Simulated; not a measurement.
## Ti2Rh: convergence with smearing width

Crystal: Ti2Rh.

```
Rh Ti
1.0
    -1.52600    1.52600    4.90797
     1.52600   -1.52600    4.90797
     1.52600    1.52600   -4.90797
Rh Ti
1 2
Direct
  0.99034 0.00064 0.98764
  0.33760 0.34528 0.00066
  0.65895 0.66384 0.99180
```

The cell comes from a database or a generator and needn't be the stable form of this composition.

The cell isn't the ideal one: atoms moved at random, drawn with an rms of 0.05 Å.

```yaml
Program: an electronic-structure code
Task: convergence study
Functional: r2SCAN
Potentials_or_basis: PseudoDojo stringent (PBE files)
Cutoff: 1197 eV
Density_cutoff: 4789 eV
k_mesh: 7 × 7 × 9
Occupations: fermi-dirac, width 0.3 eV
Spin: no spin polarisation
```

These are the settings of the first run; the series varies smearing width, with any setting tied to it.

Hardware: 2 threads of Arm Neoverse V2, on a shared host.

| smearing width | energy less the tightest run, at zero smearing (meV/atom) | pressure (GPa) | largest force (eV/Å) | SCF cycles | CPU time (s) | peak memory (GiB) |
| --- | --- | --- | --- | --- | --- | --- |
| 0.3 eV | 20.88 | 0.87 | 0.454 | 13 | 200 | 1.1 |
| 0.2 eV | 6.69 | -0.26 | 0.356 | 12 | 170 | 1 |
| 0.15 eV | 2.49 | -0.64 | 0.316 | 12 | 180 | 1 |
| 0.1 eV | 0.40 | -0.89 | 0.284 | 12 | 170 | 1 |
| 0.05 eV | 0.05 | -1.02 | 0.260 | 13 | 180 | 1 |
| 0.025 eV | 0.05 | -1.05 | 0.254 | 13 | 170 | 1 |
| 0.01 eV | -0.01 | -1.05 | 0.253 | 13 | 180 | 1 |
| 0.005 eV | 0.00 | -1.05 | 0.253 | 14 | 240 | 1 |

Against the tightest run, the energy stays within 1 meV/atom from 0.1 eV on; the pressure stays within 0.1 GPa from 0.05 eV on; the largest force stays within 0.005 eV/Å from 0.025 eV on. Narrower smearing needs a denser k mesh, so at a fixed mesh the narrowest width isn't the most accurate. The tightest run that finished is the yardstick and may itself not be fully converged.

Caveat, for the tightest run too: the meta-GGA runs on potentials made for a GGA; the potentials were made for another functional, which shifts forces and pressure.
